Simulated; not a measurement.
# Al2O3 (Corundum): a point defect seen from the nuclei (Sr on an Al site), part 2 of 3

Wanted: the field gradients around Sr on an Al site in Al2O3 (Corundum), cell charge 0, before and after the neighbours move. The cell is a supercell built from a refined structure from the COD. Planned: a single point, then a relaxation, then r2SCAN.

DFT, PBE, plane-wave PAW, default files, scalar-relativistic, as far as a step names no other.

## 3. Ions relaxed

Contents of input.yaml:

```yaml
crystal:
  lattice:
    - [-4.7605, -2.7484759565, 4.3318666667]
    - [4.7605, -2.7484759565, 4.3318666667]
    - [0.0, 5.4969519129, 4.3318666667]
  atoms:
    - { symbol: Sr, position: [0.35216, 0.35216, 0.35216], spin: 1.0 }
    - { symbol: Al, position: [0.85216, 0.85216, 0.35216] }
    - { symbol: Al, position: [0.85216, 0.35216, 0.85216] }
    - { symbol: Al, position: [0.35216, 0.85216, 0.85216] }
    - { symbol: Al, position: [0.14784, 0.14784, 0.14784] }
    - { symbol: Al, position: [0.64784, 0.64784, 0.14784] }
    - { symbol: Al, position: [0.64784, 0.14784, 0.64784] }
    - { symbol: Al, position: [0.14784, 0.64784, 0.64784] }
    - { symbol: Al, position: [0.64784, 0.64784, 0.64784] }
    - { symbol: Al, position: [0.14784, 0.14784, 0.64784] }
    - { symbol: Al, position: [0.14784, 0.64784, 0.14784] }
    - { symbol: Al, position: [0.64784, 0.14784, 0.14784] }
    - { symbol: Al, position: [0.85216, 0.85216, 0.85216] }
    - { symbol: Al, position: [0.35216, 0.35216, 0.85216] }
    - { symbol: Al, position: [0.35216, 0.85216, 0.35216] }
    - { symbol: Al, position: [0.85216, 0.35216, 0.35216] }
    - { symbol: O, position: [0.59666, 0.40334, 0.75] }
    - { symbol: O, position: [0.09666, 0.90334, 0.75] }
    - { symbol: O, position: [0.09666, 0.40334, 0.25] }
    - { symbol: O, position: [0.59666, 0.90334, 0.25] }
    - { symbol: O, position: [0.75, 0.59666, 0.40334] }
    - { symbol: O, position: [0.25, 0.09666, 0.40334] }
    - { symbol: O, position: [0.25, 0.59666, 0.90334] }
    - { symbol: O, position: [0.75, 0.09666, 0.90334] }
    - { symbol: O, position: [0.40334, 0.75, 0.59666] }
    - { symbol: O, position: [0.90334, 0.25, 0.59666] }
    - { symbol: O, position: [0.90334, 0.75, 0.09666] }
    - { symbol: O, position: [0.40334, 0.25, 0.09666] }
    - { symbol: O, position: [0.40334, 0.59666, 0.25] }
    - { symbol: O, position: [0.90334, 0.09666, 0.25] }
    - { symbol: O, position: [0.90334, 0.59666, 0.75] }
    - { symbol: O, position: [0.40334, 0.09666, 0.75] }
    - { symbol: O, position: [0.25, 0.40334, 0.59666] }
    - { symbol: O, position: [0.75, 0.90334, 0.59666] }
    - { symbol: O, position: [0.75, 0.40334, 0.09666] }
    - { symbol: O, position: [0.25, 0.90334, 0.09666] }
    - { symbol: O, position: [0.59666, 0.25, 0.40334] }
    - { symbol: O, position: [0.09666, 0.75, 0.40334] }
    - { symbol: O, position: [0.09666, 0.25, 0.90334] }
    - { symbol: O, position: [0.59666, 0.75, 0.90334] }
magnetization:
  spin_polarized: true
kpoints:
  mp_grid: { grid: [3, 3, 3] }
scf:
  occupations: { method: fermi_dirac, width: 0.01 }
hamiltonian:
  xc: pbe
  pseudopotentials: { kind: paw }
output:
  forces: true
  stress: true
  populations: true
  efg:
    quadrupole_moments_barn: { Sr: 0.305, Al: 0.1466, O: -0.02558 }
    contact_densities: true
relax:
  f_tol: 0.03
  max_steps: 40
```

Run with:

```console
$ dft run input.yaml --threads 1 --pin off --max-ram 3072MiB --backend cpu --events-out ev --progress --plain --runs-dir out
```

What it wrote:

```text
[... 1 line left out ...]
Warning: RAYON_NUM_THREADS=1 ignored (pool sized by the plan → 1); use --threads N
Sr: output.efg is read without spin–orbit coupling, which moves field gradients at and beside such atoms by some per cent and up to a factor of two; PAW files take it under magnetization.noncollinear and magnetization.spin_orbit
Engine: dft, x86_64-unknown-linux-gnu
Pseudopotentials: kind: paw
Pseudopotential: Sr, paw, valence charge 10, recommended cutoff 420 eV (normal), Sr.paw
Pseudopotential: Al, paw, valence charge 3, recommended cutoff 420 eV (normal), Al.paw
Pseudopotential: O, paw, valence charge 6, recommended cutoff 420 eV (normal), O.paw
Functional definition: PBE
  parameter kappa = 0.804
  parameter beta = 0.06672455060314922
  exchange = pbe_x(kappa = kappa, mu = beta*pi^2/3)
  correlation = pbe_c(beta = beta)
Crystal: 40 atoms, lattice volume = 340.072 Å³
Basis set: ecut = 420 eV, 6681 PW (Γ), exchange–correlation on 96×96×96 points (8 copies of the dense FFT grid, shifted against one another)
Bands: 140, of which v1, the nominal top of the filled ones, is band 100 counted from 1 (99 counted from 0)
Symmetry: 3 space group operations
Space group: R3 (ITA 146), of the structure as read, at distance tolerance 7.0e-5 Å
Magnetic group: BNS 146.10 (UNI 1240), of the structure as read, at distance tolerance 7.0e-5 Å
k-points: 6 of 27 (time reversal used)
Non-local potential: Sr, projectors of the file, l = 0: 3, l = 1: 2, l = 2: 2
Non-local potential: Al, projectors of the file, l = 0: 2, l = 1: 2, l = 2: 1
Non-local potential: O, projectors of the file, l = 0: 2, l = 1: 2, l = 2: 1
PAW form: soft (Blöchl's): semilocal exchange-correlation on the pseudo side does not see the compensation charge
PAW one-centre angular grid: Sr, 110 points (default); XC on 64 Gauss nodes
PAW one-centre angular grid: Al, 110 points (default); XC on 64 Gauss nodes
PAW one-centre angular grid: O, 110 points (default); XC on 64 Gauss nodes
Initial density: superposition of atomic densities (chi_scale 0.1, normalization cell, long waves kept (reshape's long-wave potential 0.18 eV rms))
Starting moments: Σ|m| = 1 μB on 1 of 40 sites
Initial wavefunctions: pseudopotential atomic-orbital guess
Functional: x = pbe(κ = 0.804, μ = 0.2195149727645171), c = pbe(β = 0.06672455060314922)
SCF iter   1: F=—  HF=-25293.672375 eV  |F-HF|=—  |Δ(HF+E_count)|=         —  Δρ=6.92e-2 (↑6.38e-2 ↓6.92e-2)  dr2=8.09e1  dr2_m=2.69e-1  M=0.025 μB ∫|m|=0.122 μB  β_m=0.30  ethr=3.10e-3  ⟨swp⟩=7.6  Hψ=8722  notcnv=0  defer=214
preconditioner: auto → Kerker (q_TF=auto, 2.495 Å⁻¹)  [metal: Δε(μ)=0.005 eV  Ē_g=18.367 eV  σ=0.010 eV  W_gap=0.12  n_scr=86 (ndim 8)  ℏωp=28.3 eV  f_vac=0.000  D(μ)=45.00/eV (n_scr^D=666)]
spin=Collinear: Kerker preconditioning applied to the charge; magnetization (m = ρ↑ − ρ↓) channel mixes plain (no charge-response kernel on spin).
SCF iter   2: F=—  HF=-25281.104270 eV  |F-HF|=—  |Δ(HF+E_count)|=    1.26e1  Δρ=4.22e-2 (↑3.72e-2 ↓4.22e-2)  dr2=4.15e1  dr2_m=1.28e-1  M=0.067 μB ∫|m|=0.134 μB  β_m=0.30  ethr=3.10e-3  ⟨swp⟩=3.0  Hψ=3206  notcnv=0  defer=431
SCF iter   3: F=—  HF=-25272.060991 eV  |F-HF|=—  |Δ(HF+E_count)|=    9.04e0  Δρ=2.35e-2 (↑1.94e-2 ↓2.35e-2)  dr2=8.80e0  dr2_m=5.96e-2  M=0.346 μB ∫|m|=0.349 μB  β_m=0.30  ethr=3.10e-3  ⟨swp⟩=3.8  Hψ=3386  notcnv=0  defer=424
SCF iter   4: F=—  HF=-25270.257295 eV  |F-HF|=—  |Δ(HF+E_count)|=    1.80e0  Δρ=9.65e-3 (↑7.97e-3 ↓9.65e-3)  dr2=2.64e0  dr2_m=4.95e-2  M=0.623 μB ∫|m|=0.624 μB  β_m=0.30  ethr=3.10e-3  ⟨swp⟩=3.6  Hψ=2829  notcnv=0  defer=412
SCF iter   5: F=—  HF=-25269.850161 eV  |F-HF|=—  |Δ(HF+E_count)|=   4.07e-1  Δρ=7.85e-3 (↑7.85e-3 ↓6.79e-3)  dr2=1.10e0  dr2_m=6.33e-2  M=0.890 μB ∫|m|=0.891 μB  β_m=1.00  ethr=1.33e-3  ⟨swp⟩=5.0  Hψ=2490  notcnv=0  defer=410
SCF iter   6: F=—  HF=-25269.662084 eV  |F-HF|=—  |Δ(HF+E_count)|=   1.88e-1  Δρ=4.39e-3 (↑3.45e-3 ↓4.39e-3)  dr2=2.90e-1  dr2_m=6.91e-3  M=1.000 μB ∫|m|=1.023 μB  β_m=1.00  ethr=5.54e-4  ⟨swp⟩=4.0  Hψ=2310  notcnv=0  defer=410
[... 92 lines left out ...]
  atom  23  O  V_zz =    -3.408035   η = 0.4298   by run symmetry: allowed   C_q = +2.1079 MHz
            electrostatic potential = -626.230194 V   contact ρ = 2154.372895 e/Å³   contact ρ_s (e/Å³): all electrons -0.012673, valence -0.003744
  atom  24  O  V_zz =    -4.154358   η = 0.5593   by run symmetry: allowed   C_q = +2.5696 MHz
            electrostatic potential = -625.882756 V   contact ρ = 2154.139526 e/Å³   contact ρ_s (e/Å³): all electrons -0.001400, valence +0.004560
  atom  25  O  V_zz =    -2.871900   η = 0.4958   by run symmetry: allowed   C_q = +1.7763 MHz
            electrostatic potential = -625.871590 V   contact ρ = 2154.608999 e/Å³   contact ρ_s (e/Å³): all electrons +0.001514, valence +0.007750
  atom  26  O  V_zz =    -3.408035   η = 0.4298   by run symmetry: allowed   C_q = +2.1079 MHz
            electrostatic potential = -626.230194 V   contact ρ = 2154.372895 e/Å³   contact ρ_s (e/Å³): all electrons -0.012673, valence -0.003744
  atom  27  O  V_zz =    -4.154358   η = 0.5593   by run symmetry: allowed   C_q = +2.5696 MHz
            electrostatic potential = -625.882756 V   contact ρ = 2154.139526 e/Å³   contact ρ_s (e/Å³): all electrons -0.001400, valence +0.004560
  atom  28  O  V_zz =    -4.750120   η = 0.7869   by run symmetry: allowed   C_q = +2.9381 MHz
            electrostatic potential = -626.540585 V   contact ρ = 2154.208675 e/Å³   contact ρ_s (e/Å³): all electrons +0.010835, valence +0.033544
  atom  29  O  V_zz =    +3.284487   η = 0.5396   by run symmetry: allowed   C_q = -2.0315 MHz
            electrostatic potential = -626.467186 V   contact ρ = 2155.562350 e/Å³   contact ρ_s (e/Å³): all electrons +0.113659, valence +0.319507
  atom  30  O  V_zz =    -3.014984   η = 0.3533   by run symmetry: allowed   C_q = +1.8648 MHz
            electrostatic potential = -626.233498 V   contact ρ = 2155.396028 e/Å³   contact ρ_s (e/Å³): all electrons +0.064042, valence +0.246196
  atom  31  O  V_zz =    +3.676379   η = 0.7824   by run symmetry: allowed   C_q = -2.2739 MHz
            electrostatic potential = -626.017396 V   contact ρ = 2154.238369 e/Å³   contact ρ_s (e/Å³): all electrons -0.000449, valence +0.006593
  atom  32  O  V_zz =    -4.271689   η = 0.4604   by run symmetry: allowed   C_q = +2.6421 MHz
            electrostatic potential = -626.019672 V   contact ρ = 2154.451051 e/Å³   contact ρ_s (e/Å³): all electrons -0.003930, valence +0.004588
  atom  33  O  V_zz =    +3.284487   η = 0.5396   by run symmetry: allowed   C_q = -2.0315 MHz
            electrostatic potential = -626.467186 V   contact ρ = 2155.562350 e/Å³   contact ρ_s (e/Å³): all electrons +0.113659, valence +0.319507
  atom  34  O  V_zz =    +3.676379   η = 0.7824   by run symmetry: allowed   C_q = -2.2739 MHz
            electrostatic potential = -626.017396 V   contact ρ = 2154.238369 e/Å³   contact ρ_s (e/Å³): all electrons -0.000449, valence +0.006593
  atom  35  O  V_zz =    -4.271689   η = 0.4604   by run symmetry: allowed   C_q = +2.6421 MHz
            electrostatic potential = -626.019672 V   contact ρ = 2154.451051 e/Å³   contact ρ_s (e/Å³): all electrons -0.003930, valence +0.004588
  atom  36  O  V_zz =    -3.014984   η = 0.3533   by run symmetry: allowed   C_q = +1.8648 MHz
            electrostatic potential = -626.233498 V   contact ρ = 2155.396028 e/Å³   contact ρ_s (e/Å³): all electrons +0.064042, valence +0.246196
  atom  37  O  V_zz =    +3.284487   η = 0.5396   by run symmetry: allowed   C_q = -2.0315 MHz
            electrostatic potential = -626.467186 V   contact ρ = 2155.562350 e/Å³   contact ρ_s (e/Å³): all electrons +0.113659, valence +0.319507
  atom  38  O  V_zz =    -4.271689   η = 0.4604   by run symmetry: allowed   C_q = +2.6421 MHz
            electrostatic potential = -626.019672 V   contact ρ = 2154.451051 e/Å³   contact ρ_s (e/Å³): all electrons -0.003930, valence +0.004588
  atom  39  O  V_zz =    -3.014984   η = 0.3533   by run symmetry: allowed   C_q = +1.8648 MHz
            electrostatic potential = -626.233498 V   contact ρ = 2155.396028 e/Å³   contact ρ_s (e/Å³): all electrons +0.064042, valence +0.246196
  atom  40  O  V_zz =    +3.676379   η = 0.7824   by run symmetry: allowed   C_q = -2.2739 MHz
            electrostatic potential = -626.017396 V   contact ρ = 2154.238369 e/Å³   contact ρ_s (e/Å³): all electrons -0.000449, valence +0.006593
--- Band table (eV; the first three rows and the last of 12) ---
[... 4 lines left out ...]
--- Relaxed structure (7 steps of the walk, 7 accepted, 0 SCFs on fresh bases) ---
  F+E_penalty+E_count = -25277.83840069 eV   max|allowed force component| = 1.730e-2 eV/Å
  atoms:
[... 40 lines left out ...]
--- Löwdin populations: 40 sites ---
  site symbol       q [e]    m [muB]
[... 40 lines left out ...]
  spilling = 0.008702 (of n_electrons = 199.000000)
```

Run time: 3.2 min. Hardware: 1 thread of Intel Xeon 6975P-C (Granite Rapids), shared host; peak memory 1.2 GiB.

Relaxation path:

| step | energy change (eV) | largest force component (eV/Å) |
| --- | --- | --- |
| 1 | 0.0000 | 9.943 |
| 2 | -6.1841 | 3.657 |
| 3 | -7.8497 | 0.949 |
| 4 | -8.1222 | 0.778 |
| 5 | -8.2323 | 0.217 |
| 6 | -8.2499 | 0.051 |
| 7 | -8.2515 | 0.017 |

Largest displacement: 0.532 Å (atom 1, Sr); mean 0.110 Å.

State: no gap over 0.1 eV on the mesh, largest force 0.017 eV/Å, pressure 18.8 GPa, net moment 1.00 μB.

What changed since step 2 (V_zz in 10²¹ V/m²; 10 of 16 rows, with the four largest changes of size):

```
site       atoms  V_zz, PBE  V_zz, PBE relaxed  η, PBE  η, PBE relaxed  m, PBE (μB)  m, PBE relaxed (μB)
  Sr           1      -24.6               6.93    0.00            0.00         0.15                 0.03
 O29  29, 33, 37      -3.50               3.28    0.81            0.54         0.12                 0.13
 O19  19, 22, 28      -4.12              -4.75    0.86            0.79         0.09                 0.01
 Al5           5       0.44              -0.29    0.00            0.00         0.00                 0.00
Al10  10, 11, 12       0.56              -0.74    0.14            0.81         0.00                 0.00
 Al6     6, 7, 8       0.63              -1.26    0.36            0.43         0.00                 0.00
 O32  32, 35, 38      -3.72              -4.27    0.54            0.46         0.01                 0.01
 O17  17, 21, 25      -3.73              -2.87    0.52            0.50         0.00                 0.00
Al14  14, 15, 16       0.68              -2.76    0.85            0.31         0.00                 0.00
 O30  30, 36, 39      -3.97              -3.01    0.46            0.35         0.01                 0.11
```

Like atoms gathered into sites: 11 of 16, those nearest the defect, the farthest of each element and the two largest gradients.

| site | atoms | distance from the defect (Å) | V_zz (10²¹ V/m²) | η | C_Q (MHz) | m (μB) | A_iso (MHz) |
| --- | --- | --- | --- | --- | --- | --- | --- |
| Sr | 1 | 0.00 | 6.93 | 0.00 | 51.1 (⁸⁷Sr) | 0.03 | 6.6 (⁸⁷Sr) |
| O29 | 29, 33, 37 | 2.13 | 3.28 | 0.54 | -2.03 (¹⁷O) | 0.13 | -10.2 (¹⁷O) |
| O19 | 19, 22, 28 | 2.45 | -4.75 | 0.79 | 2.94 (¹⁷O) | 0.01 | -1.0 (¹⁷O) |
| O17 | 17, 21, 25 | 2.86 | -2.87 | 0.50 | 1.78 (¹⁷O) | 0.00 | -0.1 (¹⁷O) |
| Al10 | 10, 11, 12 | 2.98 | -0.74 | 0.81 | -2.63 (²⁷Al) | 0.00 | -4.9 (²⁷Al) |
| Al5 | 5 | 3.03 | -0.29 | 0.00 | -1.01 (²⁷Al) | 0.00 | -17.7 (²⁷Al) |
| Al6 | 6, 7, 8 | 3.07 | -1.26 | 0.43 | -4.46 (²⁷Al) | 0.00 | -4.1 (²⁷Al) |
| O32 | 32, 35, 38 | 3.09 | -4.27 | 0.46 | 2.64 (¹⁷O) | 0.01 | 0.4 (¹⁷O) |
| Al14 | 14, 15, 16 | 3.25 | -2.76 | 0.31 | -9.77 (²⁷Al) | 0.00 | -7.7 (²⁷Al) |
| O18 | 18, 24, 27 | 4.64 | -4.15 | 0.56 | 2.57 (¹⁷O) | 0.00 | 0.1 (¹⁷O) |
| Al13 | 13 | 5.73 | 0.42 | 0.00 | 1.49 (²⁷Al) | 0.00 | 0.2 (²⁷Al) |

Direction of the V_zz axis (Cartesian unit vector):

```csv
site,atom,x,y,z
Sr,1,0.00,0.00,1.00
Al2,2,0.38,-0.20,0.90
Al5,5,0.00,0.00,1.00
Al6,6,0.79,0.42,-0.46
Al9,9,0.00,0.00,1.00
Al10,10,0.98,-0.06,0.17
Al13,13,0.00,0.00,1.00
Al14,14,-0.58,0.67,0.46
O17,17,-0.02,0.77,0.64
O18,18,-0.04,0.75,0.65
```

The sizes of the gradients above 0.15 moved by 25 % in the median, over a factor of two at the site that moves most (small gradients counted from 0.15; Al14, 0.68 to -2.76), with a change of sign at Sr, O29, Al5 and others.

(Continued in part 3 of 3.)
